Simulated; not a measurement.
# Be: energies, forces and stress near the listed structure

How do energy, forces, pressure and gap of Be change under further strains and shifts, swapped elements, distortions that keep the symmetry? Each case is one self-consistent run.

Program: an electronic-structure code. Level of theory: DFT PBEsol, scalar-relativistic, plane waves, PAW. These are calculated values, not measurements.

### 1 Starting point

Symmetry: Im-3m, No. 229, cubic system. The conventional cell has a = 2.506 Å, b = 2.506 Å, c = 2.506 Å, α = 90.00°, β = 90.00°, γ = 90.00°. Around Be (site symmetry m-3m) lie 8 Be at 2.17 Å.

As a file:

```
Be
1.0
    -1.25312    1.25312    1.25312
     1.25312   -1.25312    1.25312
     1.25312    1.25312   -1.25312
Be
1
Cartesian
  0.0000 0.0000 0.0000
```

The structure comes from the Materials Project (structure only).

### 2 One element swapped, cell strained: Be → Ba, first probe

What differs from the listed cell: Ba takes all sites of Be, and lengths are scaled by 1.744 as a first guess of the size; strain xx, yy, zz, yz, xz, xy = +4.3, +4.3, +4.3, +0.0, +0.0, +0.0 %.

File input.yaml:

```yaml
crystal:
  lattice:
    - [-2.2781506284, 2.2781506284, 2.2781506284]
    - [2.2781506284, -2.2781506284, 2.2781506284]
    - [2.2781506284, 2.2781506284, -2.2781506284]
  atoms:
    - { symbol: Ba, position: [0.0, 0.0, 0.0] }
basis:
  ecutwfc: 420
kpoints:
  mp_grid: { grid: [6, 6, 6] }
hamiltonian:
  xc: pbesol
scf:
  occupations: { method: gaussian, width: 0.1 }
output:
  forces: true
  stress: true
  eigenvalues: true
```

Launch:

```
$ dft run input.yaml --threads 1 --pin off --max-ram 1331MiB --backend cpu --events-out ev --progress --plain --runs-dir out
```

Log, cut to the lines that bear on the results:

```text
[...]
SCF converged after 6 iterations
Free energy (F): -5862.521611 eV
[...]
E sigma→0 (E₀):  -5862.513777 eV
Entropy (-TS):   -0.015667 eV (-15.667 meV/atom)
Fermi energy:    8.235414 eV
[...]
--- Forces (eV/Å), atoms counted from 1 ---
  atom   1  Ba     0.00000000    -0.00000000     0.00000000
[...]
--- Stress (GPa, compression-positive) ---
        2.208389       0.000000       0.000000
        0.000000       2.208389       0.000000
        0.000000       0.000000       2.208389
  P = ⅓ Tr σ = 2.2084 GPa (22.084 kbar)
--- Band table (eV; the first three rows and the last of 16) ---
  k-point 0: bands = ["-20.2854", "-4.9301", "-4.9301", "-4.9301", "5.3761", "10.2996", "10.2996", "10.2996", "12.1714"]
[...]
```

Wall time 0.68 s (1 thread of an x86-64 CPU, shared host); peak memory 0.38 GiB.

### 3 Substitution of an element, cell strained: Be → Ba

Changes to input.yaml since step 2:

```diff
@@ -10,3 +10,3 @@
 kpoints:
-  mp_grid: { grid: [6, 6, 6] }
+  mp_grid: { grid: [14, 14, 14] }
 hamiltonian:
```

Launch:

```
$ dft run input.yaml --threads 1 --pin off --max-ram 1331MiB --backend cpu --events-out ev --progress --plain --runs-dir out
```

Log, cut to the lines that bear on the results:

```text
Warning: RAYON_NUM_THREADS=1 ignored (pool sized by the plan → 1); use --threads N
[...]
Pseudopotentials: kind: paw
Pseudopotential: Ba, paw, valence charge 10, recommended cutoff 420 eV (normal), Ba.paw
Functional definition: PBEsol
[...]
Crystal: 1 atoms, lattice volume = 47.294 Å³
Basis set: ecut = 420 eV, 935 PW (Γ), exchange–correlation on 54×54×54 points (8 copies of the dense FFT grid, shifted against one another)
Bands: 9, of which v1, the nominal top of the filled ones, is band 5 counted from 1 (4 counted from 0)
Symmetry: 48 space group operations
Space group: Im-3m (ITA 229), of the structure as read, at distance tolerance 3.6e-5 Å
k-points: 104 of 2744
[...]
SCF iter   1: F=—  HF=-5862.537265 eV  |F-HF|=—  |Δ(HF+E_count)|=         —  Δρ=2.17e-3  dr2=1.60e-3  ethr=1.77e-3  ⟨swp⟩=7.6  Hψ=9131  notcnv=0
[...]
SCF iter   6: F=-5862.538049 eV  HF=-5862.538049 eV  |F-HF|=1.76e-10  |Δ(HF+E_count)|=   3.18e-8  Δρ=1.29e-6  dr2=6.42e-10  ethr=3.71e-10  ⟨swp⟩=3.4  Hψ=4321  notcnv=0
[...]
SCF converged after 6 iterations
Free energy (F): -5862.538049 eV
[...]
E sigma→0 (E₀):  -5862.534433 eV
Entropy (-TS):   -0.007232 eV (-7.232 meV/atom)
Fermi energy:    8.137394 eV
[...]
--- Forces (eV/Å), atoms counted from 1 ---
  atom   1  Ba     0.00000000    -0.00000000     0.00000000
[...]
--- Stress (GPa, compression-positive) ---
        2.490897       0.000000       0.000000
       -0.000000       2.490897      -0.000000
       -0.000000      -0.000000       2.490897
  P = ⅓ Tr σ = 2.4909 GPa (24.909 kbar)
--- Band table (eV; the first three rows and the last of 104) ---
  k-point 0: bands = ["-20.2845", "-4.9292", "-4.9292", "-4.9292", "5.3736", "10.2971", "10.2971", "10.2971", "12.1728"]
[...]
```

Wall time 2.1 s (1 thread of an x86-64 CPU, shared host); peak memory 0.42 GiB.

### 4 A distortion that keeps the symmetry

Against the listed cell: strain xx, yy, zz, yz, xz, xy = +2.9, +2.9, +2.9, +0.0, +0.0, +0.0 %.

File input.yaml:

```yaml
crystal:
  lattice:
    - [-1.2888850233, 1.2888850233, 1.2888850233]
    - [1.2888850233, -1.2888850233, 1.2888850233]
    - [1.2888850233, 1.2888850233, -1.2888850233]
  atoms:
    - { symbol: Be, position: [0.0, 0.0, 0.0] }
basis:
  ecutwfc: 420
kpoints:
  mp_grid: { grid: [20, 20, 20] }
hamiltonian:
  xc: pbesol
scf:
  occupations: { method: gaussian, width: 0.1 }
output:
  forces: true
  stress: true
  eigenvalues: true
```

Launch:

```
$ dft run input.yaml --threads 1 --pin off --max-ram 1331MiB --backend cpu --events-out ev --progress --plain --runs-dir out
```

Log, cut to the lines that bear on the results:

```text
Warning: RAYON_NUM_THREADS=1 ignored (pool sized by the plan → 1); use --threads N
[...]
[... 1 set-up line as earlier in the session ...]
Pseudopotential: Be, paw, valence charge 2, recommended cutoff 420 eV (normal), Be.paw
[... 1 set-up line as earlier in the session ...]
[...]
Crystal: 1 atoms, lattice volume = 8.565 Å³
Basis set: ecut = 420 eV, 177 PW (Γ), exchange–correlation on 30×30×30 points (8 copies of the dense FFT grid, shifted against one another)
Bands: 5, of which v1, the nominal top of the filled ones, is band 1 counted from 1 (0 counted from 0)
[... 1 set-up line as earlier in the session ...]
Space group: Im-3m (ITA 229), of the structure as read, at distance tolerance 2.0e-5 Å
k-points: 256 of 8000
[...]
SCF iter   1: F=—  HF=-90.223959 eV  |F-HF|=—  |Δ(HF+E_count)|=         —  Δρ=6.39e-4  dr2=1.98e-5  ethr=1.77e-3  ⟨swp⟩=4.8  Hψ=11960  notcnv=0
[...]
SCF iter   6: F=-90.223940 eV  HF=-90.223940 eV  |F-HF|=0.00e0  |Δ(HF+E_count)|=  4.55e-13  Δρ=2.18e-9  dr2=1.44e-16  ethr=1.00e-12  ⟨swp⟩=1.0  Hψ=3160  notcnv=0
[...]
SCF converged after 6 iterations
Free energy (F): -90.223940 eV
[...]
E sigma→0 (E₀):  -90.223527 eV
Entropy (-TS):   -0.000827 eV (-0.827 meV/atom)
Fermi energy:    8.209672 eV
[...]
--- Forces (eV/Å), atoms counted from 1 ---
  atom   1  Be     0.00000000    -0.00000000     0.00000000
[...]
--- Stress (GPa, compression-positive) ---
      -10.666188      -0.000000       0.000000
        0.000000     -10.666188       0.000000
        0.000000       0.000000     -10.666188
  P = ⅓ Tr σ = -10.6662 GPa (-106.662 kbar)
--- Band table (eV; the first three rows and the last of 256) ---
  k-point 0: bands = ["-3.5140", "26.2506", "26.2506", "26.2506", "37.2292"]
[...]
```

Wall time 0.91 s (1 thread of an x86-64 CPU, shared host); peak memory 0.36 GiB.

### 5 A change within the space group

Against the listed cell: strain xx, yy, zz, yz, xz, xy = +1.4, +1.4, +1.4, +0.0, +0.0, +0.0 %.

File input.yaml:

```yaml
crystal:
  lattice:
    - [-1.2707774255, 1.2707774255, 1.2707774255]
    - [1.2707774255, -1.2707774255, 1.2707774255]
    - [1.2707774255, 1.2707774255, -1.2707774255]
  atoms:
    - { symbol: Be, position: [0.0, 0.0, 0.0] }
basis:
  ecutwfc: 420
kpoints:
  mp_grid: { grid: [24, 24, 24] }
hamiltonian:
  xc: pbesol
scf:
  occupations: { method: gaussian, width: 0.1 }
output:
  forces: true
  stress: true
  eigenvalues: true
```

Launch:

```
$ dft run input.yaml --threads 1 --pin off --max-ram 1331MiB --backend cpu --events-out ev --progress --plain --runs-dir out
```

Log, cut to the lines that bear on the results:

```text
Warning: RAYON_NUM_THREADS=1 ignored (pool sized by the plan → 1); use --threads N
[...]
[... 3 set-up lines as earlier in the session ...]
[...]
Crystal: 1 atoms, lattice volume = 8.209 Å³
Basis set: ecut = 420 eV, 177 PW (Γ), exchange–correlation on 30×30×30 points (8 copies of the dense FFT grid, shifted against one another)
Bands: 5, of which v1, the nominal top of the filled ones, is band 1 counted from 1 (0 counted from 0)
[... 2 set-up lines as earlier in the session ...]
k-points: 413 of 13824
[...]
SCF iter   1: F=—  HF=-90.241899 eV  |F-HF|=—  |Δ(HF+E_count)|=         —  Δρ=6.70e-4  dr2=2.17e-5  ethr=1.77e-3  ⟨swp⟩=4.7  Hψ=19260  notcnv=0
[...]
SCF iter   6: F=-90.241880 eV  HF=-90.241880 eV  |F-HF|=5.68e-14  |Δ(HF+E_count)|=  3.41e-13  Δρ=2.01e-9  dr2=1.08e-16  ethr=1.00e-12  ⟨swp⟩=1.0  Hψ=5100  notcnv=0
[...]
SCF converged after 6 iterations
Free energy (F): -90.241880 eV
[...]
E sigma→0 (E₀):  -90.241380 eV
Entropy (-TS):   -0.000999 eV (-0.999 meV/atom)
Fermi energy:    8.708192 eV
[...]
--- Forces (eV/Å), atoms counted from 1 ---
  atom   1  Be    -0.00000000     0.00000000    -0.00000000
[...]
--- Stress (GPa, compression-positive) ---
       -6.589702      -0.000000      -0.000000
       -0.000000      -6.589702      -0.000000
       -0.000000       0.000000      -6.589702
  P = ⅓ Tr σ = -6.5897 GPa (-65.897 kbar)
--- Band table (eV; the first three rows and the last of 413) ---
  k-point 0: bands = ["-3.3672", "27.2894", "27.2894", "27.2894", "38.4194"]
[...]
```

It took 1.3 s on 1 thread of an x86-64 CPU, shared host; peak memory 0.38 GiB.

### 6 Changing settings: mp_grid.grid [36, 36, 36]

Changes to input.yaml since step 5:

```diff
@@ -10,3 +10,3 @@
 kpoints:
-  mp_grid: { grid: [24, 24, 24] }
+  mp_grid: { grid: [36, 36, 36] }
 hamiltonian:
@@ -17,3 +17,3 @@
   forces: true
+  eigenvalues: true
   stress: true
-  eigenvalues: true
```

Launch:

```
$ dft run input.yaml --threads 1 --pin off --max-ram 1331MiB --backend cpu --events-out ev --progress --plain --runs-dir out
```

Log, cut to the lines that bear on the results:

```text
Warning: RAYON_NUM_THREADS=1 ignored (pool sized by the plan → 1); use --threads N
[...]
[... 3 set-up lines as earlier in the session ...]
[...]
Crystal: 1 atoms, lattice volume = 8.209 Å³
Basis set: ecut = 420 eV, 177 PW (Γ), exchange–correlation on 30×30×30 points (8 copies of the dense FFT grid, shifted against one another)
Bands: 5, of which v1, the nominal top of the filled ones, is band 1 counted from 1 (0 counted from 0)
[... 2 set-up lines as earlier in the session ...]
k-points: 1240 of 46656
[...]
SCF iter   1: F=—  HF=-90.242754 eV  |F-HF|=—  |Δ(HF+E_count)|=         —  Δρ=6.62e-4  dr2=2.10e-5  ethr=1.77e-3  ⟨swp⟩=4.8  Hψ=57880  notcnv=0
[...]
SCF iter   6: F=-90.242734 eV  HF=-90.242734 eV  |F-HF|=2.84e-14  |Δ(HF+E_count)|=  2.84e-13  Δρ=1.95e-9  dr2=1.01e-16  ethr=1.00e-12  ⟨swp⟩=1.0  Hψ=15224  notcnv=0
[...]
SCF converged after 6 iterations
Free energy (F): -90.242734 eV
[...]
E sigma→0 (E₀):  -90.242445 eV
Entropy (-TS):   -0.000579 eV (-0.579 meV/atom)
Fermi energy:    8.658040 eV
[...]
--- Forces (eV/Å), atoms counted from 1 ---
  atom   1  Be     0.00000000     0.00000000    -0.00000000
[...]
--- Stress (GPa, compression-positive) ---
       -6.613813       0.000000       0.000000
        0.000000      -6.613813      -0.000000
        0.000000       0.000000      -6.613813
  P = ⅓ Tr σ = -6.6138 GPa (-66.138 kbar)
--- Band table (eV; the first three rows and the last of 1240) ---
  k-point 0: bands = ["-3.3672", "27.2894", "27.2894", "27.2894", "38.4194"]
[...]
```

It took 3.5 s on 1 thread of an x86-64 CPU, shared host; peak memory 0.47 GiB.

| run | ending | energy change | pressure (GPa) | gap (eV) | force (eV/Å) | cycles | time |
| --- | --- | --- | --- | --- | --- | --- | --- |
| step 5 | converged | 0 | -6.6 | 0.00 | 0.00 | 6 | 1.3 s |
| variant | converged | -0.9 meV/atom | -6.6 | 0.00 | 0.00 | 6 | 3.5 s |

Changing the k-point mesh moves the energy by -0.9 meV/atom. The energy is not variational in the mesh, so the sign tells nothing. Cost: 3.5 s against 1.3 s.

### 7 A change within a subgroup

The change: strain xx, yy, zz, yz, xz, xy = +0.7, +0.7, +6.7, +0.0, +0.0, +0.0 %.

File input.yaml:

```yaml
crystal:
  lattice:
    - [-1.2623188591, 1.2623188591, 1.3375061162]
    - [1.2623188591, -1.2623188591, 1.3375061162]
    - [1.2623188591, 1.2623188591, -1.3375061162]
  atoms:
    - { symbol: Be, position: [0.0, 0.0, 0.0] }
basis:
  ecutwfc: 420
kpoints:
  mp_grid: { grid: [20, 20, 20] }
hamiltonian:
  xc: pbesol
scf:
  occupations: { method: gaussian, width: 0.1 }
output:
  forces: true
  stress: true
  eigenvalues: true
```

Launch:

```
$ dft run input.yaml --threads 1 --pin off --max-ram 1331MiB --backend cpu --events-out ev --progress --plain --runs-dir out
```

Log, cut to the lines that bear on the results:

```text
Warning: RAYON_NUM_THREADS=1 ignored (pool sized by the plan → 1); use --threads N
[...]
[... 3 set-up lines as earlier in the session ...]
[...]
Crystal: 1 atoms, lattice volume = 8.525 Å³
Basis set: ecut = 420 eV, 157 PW (Γ), exchange–correlation on 30×30×30 points (8 copies of the dense FFT grid, shifted against one another)
Bands: 5, of which v1, the nominal top of the filled ones, is band 1 counted from 1 (0 counted from 0)
Symmetry: 16 space group operations
Space group: I4/mmm (ITA 139), of the structure as read, at distance tolerance 2.0e-5 Å
k-points: 641 of 8000
[...]
SCF iter   1: F=—  HF=-90.222491 eV  |F-HF|=—  |Δ(HF+E_count)|=         —  Δρ=8.87e-4  dr2=4.17e-5  ethr=1.77e-3  ⟨swp⟩=4.9  Hψ=30066  notcnv=0
[...]
SCF iter   6: F=-90.222470 eV  HF=-90.222470 eV  |F-HF|=0.00e0  |Δ(HF+E_count)|=  2.70e-13  Δρ=2.33e-9  dr2=2.02e-16  ethr=1.00e-12  ⟨swp⟩=1.0  Hψ=7836  notcnv=0
[...]
SCF converged after 6 iterations
Free energy (F): -90.222470 eV
[...]
E sigma→0 (E₀):  -90.222010 eV
Entropy (-TS):   -0.000920 eV (-0.920 meV/atom)
Fermi energy:    8.193832 eV
[...]
--- Forces (eV/Å), atoms counted from 1 ---
  atom   1  Be     0.00000000     0.00000000     0.00000000
[...]
--- Stress (GPa, compression-positive) ---
       -9.508329      -0.000000       0.000000
       -0.000000      -9.508329       0.000000
        0.000000       0.000000     -10.962662
  P = ⅓ Tr σ = -9.9931 GPa (-99.931 kbar)
--- Band table (eV; the first three rows and the last of 641) ---
  k-point 0: bands = ["-3.4986", "26.1265", "26.4440", "26.4440", "36.6382"]
[...]
```

It took 1.8 s on 1 thread of an x86-64 CPU, shared host; peak memory 0.41 GiB.

### 8 A run with other settings

Changes to input.yaml since step 7:

```diff
@@ -15,5 +15,7 @@
   occupations: { method: gaussian, width: 0.1 }
+  mixing: { algorithm: anderson, beta: 0.95, ndim: 1, preconditioner: none }
+  max_iter: 60
 output:
   forces: true
+  eigenvalues: true
   stress: true
-  eigenvalues: true
```

Launch:

```
$ dft run input.yaml --threads 1 --pin off --max-ram 1331MiB --backend cpu --events-out ev --progress --plain --runs-dir out
```

Log, cut to the lines that bear on the results:

```text
Warning: RAYON_NUM_THREADS=1 ignored (pool sized by the plan → 1); use --threads N
[...]
[... 3 set-up lines as earlier in the session ...]
[...]
Crystal: 1 atoms, lattice volume = 8.525 Å³
Basis set: ecut = 420 eV, 157 PW (Γ), exchange–correlation on 30×30×30 points (8 copies of the dense FFT grid, shifted against one another)
Bands: 5, of which v1, the nominal top of the filled ones, is band 1 counted from 1 (0 counted from 0)
[... 2 set-up lines as earlier in the session ...]
k-points: 641 of 8000
[...]
SCF iter   1: F=—  HF=-90.222491 eV  |F-HF|=—  |Δ(HF+E_count)|=         —  Δρ=8.87e-4  dr2=4.17e-5  ethr=1.77e-3  ⟨swp⟩=4.9  Hψ=30066  notcnv=0
[...]
SCF iter   3: F=-90.222470 eV  HF=-90.222470 eV  |F-HF|=7.80e-11  |Δ(HF+E_count)|=   6.26e-8  Δρ=2.63e-6  dr2=2.59e-10  ethr=3.42e-9  ⟨swp⟩=2.0  Hψ=8480  notcnv=0
[...]
SCF converged after 3 iterations
Stability not checked: this state was not tested for a lower state beside it, because the mixer in use, unlike msr1, does not test its closes by its own steps (another_mixer; see scf.mixing.algorithm and scf.lower_state_search)
Free energy (F): -90.222470 eV
[...]
E sigma→0 (E₀):  -90.222010 eV
Entropy (-TS):   -0.000920 eV (-0.920 meV/atom)
Fermi energy:    8.193834 eV
[...]
--- Forces (eV/Å), atoms counted from 1 ---
  atom   1  Be     0.00000000     0.00000000     0.00000000
[...]
--- Stress (GPa, compression-positive) ---
       -9.508339       0.000000       0.000000
        0.000000      -9.508339      -0.000000
       -0.000000      -0.000000     -10.962673
  P = ⅓ Tr σ = -9.9931 GPa (-99.931 kbar)
--- Band table (eV; the first three rows and the last of 641) ---
  k-point 0: bands = ["-3.4986", "26.1265", "26.4440", "26.4440", "36.6382"]
[...]
```

Wall time 1.8 s (1 thread of an x86-64 CPU, shared host); peak memory 0.4 GiB.

### 9 Checking the result

This run ends as converged. Convergence says nothing about whether the input makes sense.

The suspect setting: scf.mixing.algorithm is anderson; scf.mixing.beta is 0.95; scf.mixing.ndim is 1; scf.mixing.preconditioner is none. What could go wrong: mixing too aggressive. Here it did no harm, as the sound run's energy shows (within 1 meV an atom). Several mixing settings were changed at once, so this run can't tell how much each is to blame.

To undo it: delete scf.mixing.algorithm, scf.mixing.beta, scf.mixing.ndim and scf.mixing.preconditioner (the default then holds).

| run | ending | energy change | pressure (GPa) | gap (eV) | force (eV/Å) | cycles | time |
| --- | --- | --- | --- | --- | --- | --- | --- |
| step 7 | converged | 0 | -10.0 | 0.00 | 0.00 | 6 | 1.8 s |
| altered | converged | 0.0 meV/atom | -10.0 | 0.00 | 0.00 | 3 | 1.8 s |

With the changed mixing the energy agrees within 0.5 meV/atom. Cost: 3 SCF cycles against 6.

### 10 All points side by side

```
step                                                case  energy (meV/atom)  pressure (GPa)  largest force (eV/Å)  gap on the mesh (eV)
   3  substitution of an element, cell strained: Be → Ba                n/a             2.5                  0.00                  0.00
   4                a distortion that keeps the symmetry               +0.0           -10.7                  0.00                  0.00
   5                     a change within the space group             -17.9*            -6.6                  0.00                  0.00
   7                          a change within a subgroup               +1.5           -10.0                  0.00                  0.00
```

Energies are counted from step 4, with the smearing taken to zero; a star marks another k mesh, which can shift energies by itself, so starred rows don't rank against the others. Other atoms or functionals have another zero of energy (n/a). A gap of 0.00 means none on the mesh at this level.

**Reading.** The distorted cells of the listed formula and level show no gap on the mesh.
